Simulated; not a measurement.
# C₈H₁₀O: one molecule under many settings

How do the results and run time of C₈H₁₀O respond when the settings are drawn wide?

Method: the settings change from run to run; program: unnamed code, Gaussian basis.

## (1) The molecule

The structure was relaxed beforehand with PBE0-D4 in a triple-zeta def2 set.

SMILES `Cc1cc(C)cc(O)c1`, 19 atoms, charge 0, spin multiplicity 1.

Atoms are counted from 1 here; the program's logs count them from 0.

Bond lengths: C1–C2 1.499 Å, C1–H10 1.093 Å, C1–H11 1.094 Å, C1–H12 1.091 Å, C2–C3 1.387 Å, C2–C9 1.392 Å, C3–C4 1.394 Å, C3–H13 1.085 Å, C4–C5 1.499 Å, C4–C6 1.386 Å, C5–H14 1.092 Å, C5–H15 1.095 Å, C5–H16 1.091 Å, C6–C7 1.390 Å, C6–H17 1.084 Å, C7–O8 1.357 Å, C7–C9 1.386 Å, O8–H18 0.961 Å and more. Angles: C2–C1–H10 111.2°, C2–C1–H11 111.1°, C2–C1–H12 111.2°, H10–C1–H11 107.2°, H10–C1–H12 108.0°, H11–C1–H12 107.9°, C1–C2–C3 121.0°, C1–C2–C9 120.1°, C3–C2–C9 118.9°, C2–C3–C4 121.3°, C2–C3–H13 119.3°, C4–C3–H13 119.4°, C3–C4–C5 120.4°, C3–C4–C6 119.1°, C5–C4–C6 120.5°, C4–C5–H14 111.3°, C4–C5–H15 110.7°, C4–C5–H16 111.4° and more.

## (2) PBE-QIDH/6-31G

Set apart from the defaults: a point charge of 0.50 e beside it.

Contents of in.yaml:

```yaml
crystal:
  periodic: [false, false, false]
  atoms:
    - {symbol: C, position_ang: [2.235616, -1.307595, -0.748596]}
    - {symbol: C, position_ang: [0.984335, -0.682169, -0.211150]}
    - {symbol: C, position_ang: [0.395831, 0.401042, -0.847100]}
    - {symbol: C, position_ang: [-0.763588, 0.992246, -0.347292]}
    - {symbol: C, position_ang: [-1.400371, 2.141071, -1.068559]}
    - {symbol: C, position_ang: [-1.333079, 0.487320, 0.810489]}
    - {symbol: C, position_ang: [-0.753011, -0.598266, 1.455584]}
    - {symbol: O, position_ang: [-1.356711, -1.047597, 2.585316]}
    - {symbol: C, position_ang: [0.398063, -1.181048, 0.948770]}
    - {symbol: H, position_ang: [2.098892, -2.377779, -0.925555]}
    - {symbol: H, position_ang: [3.064547, -1.199691, -0.043206]}
    - {symbol: H, position_ang: [2.534905, -0.845641, -1.690147]}
    - {symbol: H, position_ang: [0.848675, 0.797294, -1.750532]}
    - {symbol: H, position_ang: [-0.648269, 2.797564, -1.510764]}
    - {symbol: H, position_ang: [-2.038336, 1.782208, -1.882338]}
    - {symbol: H, position_ang: [-2.024346, 2.735649, -0.399423]}
    - {symbol: H, position_ang: [-2.231326, 0.926074, 1.229744]}
    - {symbol: H, position_ang: [-0.858563, -1.792467, 2.932670]}
    - {symbol: H, position_ang: [0.846723, -2.028216, 1.462090]}
basis:
  gaussian: {orbitals: 6-31G, point_charges: [{charge: 0.50, position_ang: [6.434, 0.909, 0.864]}]}
hamiltonian: {xc: {name: PBE-QIDH}}
output: {forces: true}
```

On the command line:

```
> dft run in.yaml --threads 2 --pin off --events-out ev --progress --plain --max-ram 22528MiB --backend cpu
```

Output, cut to the lines that bear on the results:

```text
Functional definition: PBE-QIDH
  name "PBE-QIDH"
  cite "Brémond, Sancho-García, Pérez-Jiménez & Adamo, J. Chem. Phys. 141, 031101 (2014) doi:10.1063/1.4890314"
  cite "Perdew, Burke & Ernzerhof, Phys. Rev. Lett. 77, 3865 (1996) doi:10.1103/PhysRevLett.77.3865"
[...]
1411 factors; integrals over basis functions are off by at most 2.1e-4 eV
[...]
mean field -10473.42931468 eV, -384.8914281692 hartree, gradient 1.5e-6 eV, S^2 0.000000; 0 other end points of the search recorded, 0 dependent functions left out
9 core orbitals not correlated: weight in the atoms' cores, before any rotation towards them, 1.000 or more for the frozen orbitals, at most 0.000 for the correlated occupied ones
reference -10473.42932314 eV, -384.8914284799 hartree; 24, 24 occupied and 68, 68 virtual orbitals, 1411 factors
second order -25.61148651 eV of doubles, -0.00000000 eV of singles
[...]
Total energy: -10481.96648531 eV, -385.2051634030 hartree
Atom 0 at     2.235616    -1.307595    -0.748596 Å, force     0.193520    -0.150482    -0.055121 eV/Å
Atom 1 at     0.984335    -0.682169    -0.211150 Å, force     0.137527    -0.040413    -0.087556 eV/Å
Atom 2 at     0.395831     0.401042    -0.847100 Å, force     0.266121     0.164496    -0.405421 eV/Å
Atom 3 at    -0.763588     0.992246    -0.347292 Å, force    -0.131607     0.226712    -0.056155 eV/Å
Atom 4 at    -1.400371     2.141071    -1.068559 Å, force    -0.133200     0.135244    -0.183958 eV/Å
Atom 5 at    -1.333079     0.487320     0.810489 Å, force    -0.374812     0.157684     0.204217 eV/Å
Atom 6 at    -0.753011    -0.598266     1.455584 Å, force     0.231829     0.525816    -0.860469 eV/Å
Atom 7 at    -1.356711    -1.047597     2.585316 Å, force    -0.375939    -0.250491     0.718581 eV/Å
Atom 8 at     0.398063    -1.181048     0.948770 Å, force     0.184875    -0.358932     0.285112 eV/Å
Atom 9 at     2.098892    -2.377779    -0.925555 Å, force     0.026352     0.032569    -0.022522 eV/Å
Atom 10 at     3.064547    -1.199691    -0.043206 Å, force     0.028488    -0.024136     0.014855 eV/Å
Atom 11 at     2.534905    -0.845641    -1.690147 Å, force    -0.020178    -0.010395    -0.023728 eV/Å
Atom 12 at     0.848675     0.797294    -1.750532 Å, force    -0.025174    -0.008894    -0.000297 eV/Å
Atom 13 at    -0.648269     2.797564    -1.510764 Å, force    -0.015339     0.011822     0.020807 eV/Å
Atom 14 at    -2.038336     1.782208    -1.882338 Å, force     0.006261     0.031150     0.021454 eV/Å
Atom 15 at    -2.024346     2.735649    -0.399423 Å, force     0.027928    -0.003131    -0.008528 eV/Å
Atom 16 at    -2.231326     0.926074     1.229744 Å, force     0.053196    -0.054504    -0.002911 eV/Å
Atom 17 at    -0.858563    -1.792467     2.932670 Å, force    -0.068011    -0.387553     0.468385 eV/Å
Atom 18 at     0.846723    -2.028216     1.462090 Å, force    -0.003518    -0.004365    -0.028137 eV/Å
Dipole moment:     0.172975    -0.172794    -0.099966 e Å
```

Run time: 11 s. Hardware: 2 threads of AMD EPYC 7R13, shared host; peak memory 0.36 GiB.

Largest force 1.035 eV/Å, dipole 1.27 D.

## (3) r2SCAN0/def2-mTZVPP

Options: D3(BJ) with three-body dispersion, high accuracy.

Changes to in.yaml since step 2:

```diff
@@ -23,4 +23,4 @@
 basis:
-  gaussian: {orbitals: 6-31G, point_charges: [{charge: 0.50, position_ang: [6.434, 0.909, 0.864]}]}
-hamiltonian: {xc: {name: PBE-QIDH}}
-output: {forces: true}
+  gaussian: {orbitals: def2-mTZVPP}
+hamiltonian: {xc: {name: r2SCAN0}, dispersion: d3bjatm}
+accuracy: high
```

Same command.

Output, cut to the lines that bear on the results:

```text
Functional definition: r2SCAN0
  name "r2SCAN0"
  cite "Bursch, Neugebauer, Ehlert & Grimme, J. Chem. Phys. 156, 134105 (2022) doi:10.1063/5.0086040"
  cite "Furness, Kaplan, Ning, Perdew & Sun, J. Phys. Chem. Lett. 11, 8208 (2020) doi:10.1021/acs.jpclett.0c02405"
  cite "Furness, Kaplan, Ning, Perdew & Sun, J. Phys. Chem. Lett. 11, 9248 (2020) doi:10.1021/acs.jpclett.0c03077"
  parent r2scan
[...]
5071 factors; integrals over basis functions are off by at most 5.3e-8 eV
[...]
mean field -10502.62248632 eV, -385.9642574392 hartree, gradient 6.7e-8 eV, S^2 0.000000; 0 other end points of the search recorded, 0 dependent functions left out
reference -10502.62248705 eV, -385.9642574661 hartree; 33, 33 occupied and 193, 193 virtual orbitals, 5071 factors
Total energy: -10502.79432214 eV, -385.9705722890 hartree
```

It took 35 s on 2 threads of AMD EPYC 7R13, shared host; peak memory 2 GiB.

## (4) RPBE/def2-SVP

Set apart from the defaults: atoms shaken by 0.08 Å, the search for lower states set to off.

Contents of in.yaml:

```yaml
crystal:
  periodic: [false, false, false]
  atoms:
    - {symbol: C, position_ang: [2.222542, -1.301951, -0.684872]}
    - {symbol: C, position_ang: [1.039056, -0.623310, -0.079446]}
    - {symbol: C, position_ang: [0.432067, 0.334270, -0.823299]}
    - {symbol: C, position_ang: [-0.668423, 1.045075, -0.400655]}
    - {symbol: C, position_ang: [-1.426610, 2.124903, -1.090578]}
    - {symbol: C, position_ang: [-1.350213, 0.562399, 0.731322]}
    - {symbol: C, position_ang: [-0.746763, -0.699605, 1.558940]}
    - {symbol: O, position_ang: [-1.333885, -0.863846, 2.686007]}
    - {symbol: C, position_ang: [0.458385, -1.121284, 0.859004]}
    - {symbol: H, position_ang: [1.958122, -2.406118, -0.905802]}
    - {symbol: H, position_ang: [3.000028, -1.164927, -0.063580]}
    - {symbol: H, position_ang: [2.543795, -0.757773, -1.635252]}
    - {symbol: H, position_ang: [0.805884, 0.763805, -1.680498]}
    - {symbol: H, position_ang: [-0.802325, 2.801294, -1.410290]}
    - {symbol: H, position_ang: [-2.048583, 1.862200, -1.704965]}
    - {symbol: H, position_ang: [-1.981682, 2.797852, -0.345870]}
    - {symbol: H, position_ang: [-2.214749, 0.887303, 1.190573]}
    - {symbol: H, position_ang: [-0.834620, -1.881770, 3.023572]}
    - {symbol: H, position_ang: [0.827805, -1.915443, 1.500727]}
basis:
  gaussian: {orbitals: def2-SVP}
hamiltonian: {xc: {name: RPBE}}
scf: {lower_state_search: off}
```

Launched as before.

Output, cut to the lines that bear on the results:

```text
Functional definition: RPBE
  name "RPBE"
  cite "Hammer, Hansen & Nørskov, Phys. Rev. B 59, 7413 (1999) doi:10.1103/PhysRevB.59.7413"
  cite "Perdew, Burke & Ernzerhof, Phys. Rev. Lett. 77, 3865 (1996) doi:10.1103/PhysRevLett.77.3865"
[...]
1987 factors; their error is unknown
[...]
mean field -10493.61274444 eV, -385.6331555319 hartree, gradient 2.7e-6 eV, S^2 0.000000; 0 other end points of the search recorded, 0 dependent functions left out
reference -10493.61278450 eV, -385.6331570042 hartree; 33, 33 occupied and 143, 143 virtual orbitals, 1987 factors
Total energy: -10493.61278450 eV, -385.6331570042 hartree
Checks for a lower state left out: stability, starts, cluster_reference, orbital_swaps, neighbouring_geometries, increment
```

Wall time 1.8 s (2 threads of AMD EPYC 7R13, shared host); peak memory 0.28 GiB.

## (5) rPW86-PBE/aug-cc-pVDZ

This run has D3(BJ) dispersion.

Contents of in.yaml:

```yaml
crystal:
  periodic: [false, false, false]
  atoms:
    - {symbol: C, position_ang: [2.235616, -1.307595, -0.748596]}
    - {symbol: C, position_ang: [0.984335, -0.682169, -0.211150]}
    - {symbol: C, position_ang: [0.395831, 0.401042, -0.847100]}
    - {symbol: C, position_ang: [-0.763588, 0.992246, -0.347292]}
    - {symbol: C, position_ang: [-1.400371, 2.141071, -1.068559]}
    - {symbol: C, position_ang: [-1.333079, 0.487320, 0.810489]}
    - {symbol: C, position_ang: [-0.753011, -0.598266, 1.455584]}
    - {symbol: O, position_ang: [-1.356711, -1.047597, 2.585316]}
    - {symbol: C, position_ang: [0.398063, -1.181048, 0.948770]}
    - {symbol: H, position_ang: [2.098892, -2.377779, -0.925555]}
    - {symbol: H, position_ang: [3.064547, -1.199691, -0.043206]}
    - {symbol: H, position_ang: [2.534905, -0.845641, -1.690147]}
    - {symbol: H, position_ang: [0.848675, 0.797294, -1.750532]}
    - {symbol: H, position_ang: [-0.648269, 2.797564, -1.510764]}
    - {symbol: H, position_ang: [-2.038336, 1.782208, -1.882338]}
    - {symbol: H, position_ang: [-2.024346, 2.735649, -0.399423]}
    - {symbol: H, position_ang: [-2.231326, 0.926074, 1.229744]}
    - {symbol: H, position_ang: [-0.858563, -1.792467, 2.932670]}
    - {symbol: H, position_ang: [0.846723, -2.028216, 1.462090]}
basis:
  gaussian: {orbitals: aug-cc-pVDZ}
hamiltonian: {xc: {name: rPW86-PBE}, dispersion: d3bj}
output: {forces: true}
```

On the command line:

```
> dft run in.yaml --threads 2 --pin off --events-out ev --progress --plain --max-ram 22528MiB --backend cuda --devices 0, --max-vram 18GiB
```

Output, cut to the lines that bear on the results:

```text
Functional definition: rPW86-PBE
  name "rPW86-PBE"
  cite "Murray, Lee & Langreth, J. Chem. Theory Comput. 5, 2754 (2009) doi:10.1021/ct900365q"
  cite "Perdew, Burke & Ernzerhof, Phys. Rev. Lett. 77, 3865 (1996) doi:10.1103/PhysRevLett.77.3865"
  parent pbe
[...]
2643 factors; their error is unknown
[...]
mean field -10530.69848813 eV, -386.9960314752 hartree, gradient 3.0e-5 eV, S^2 0.000000; 0 other end points of the search recorded, 0 dependent functions left out
[...]
reference -10530.69874091 eV, -386.9960407645 hartree; 33, 33 occupied and 264, 264 virtual orbitals, 2643 factors
Total energy: -10531.21601578 eV, -387.0150502653 hartree
Atom 0 at     2.235616    -1.307595    -0.748596 Å, force     0.067290    -0.033409    -0.037227 eV/Å
Atom 1 at     0.984335    -0.682169    -0.211150 Å, force     0.370391    -0.193257    -0.148248 eV/Å
[...]
Atom 9 at     2.098892    -2.377779    -0.925555 Å, force    -0.028022    -0.379306    -0.062090 eV/Å
Atom 10 at     3.064547    -1.199691    -0.043206 Å, force     0.301754     0.020746     0.238393 eV/Å
Atom 11 at     2.534905    -0.845641    -1.690147 Å, force     0.120330     0.151731    -0.329027 eV/Å
Atom 12 at     0.848675     0.797294    -1.750532 Å, force     0.163540     0.145055    -0.332462 eV/Å
Atom 13 at    -0.648269     2.797564    -1.510764 Å, force     0.253161     0.240163    -0.168520 eV/Å
Atom 14 at    -2.038336     1.782208    -1.882338 Å, force    -0.225008    -0.102015    -0.291763 eV/Å
Atom 15 at    -2.024346     2.735649    -0.399423 Å, force    -0.232305     0.216521     0.220104 eV/Å
Atom 16 at    -2.231326     0.926074     1.229744 Å, force    -0.332417     0.160666     0.156015 eV/Å
Atom 17 at    -0.858563    -1.792467     2.932670 Å, force     0.294154    -0.477800     0.248108 eV/Å
Atom 18 at     0.846723    -2.028216     1.462090 Å, force     0.163834    -0.310083     0.191342 eV/Å
Dipole moment:     0.203181    -0.157669    -0.037723 e Å
```

Wall time 6.5 s (1 × H100 (card shared with other runs) with 2 threads of AMD EPYC 7R13, shared host); peak host memory 0.97 GiB.

Largest force 1.106 eV/Å, dipole 1.25 D.

(Part 1 of 2 ends here.)
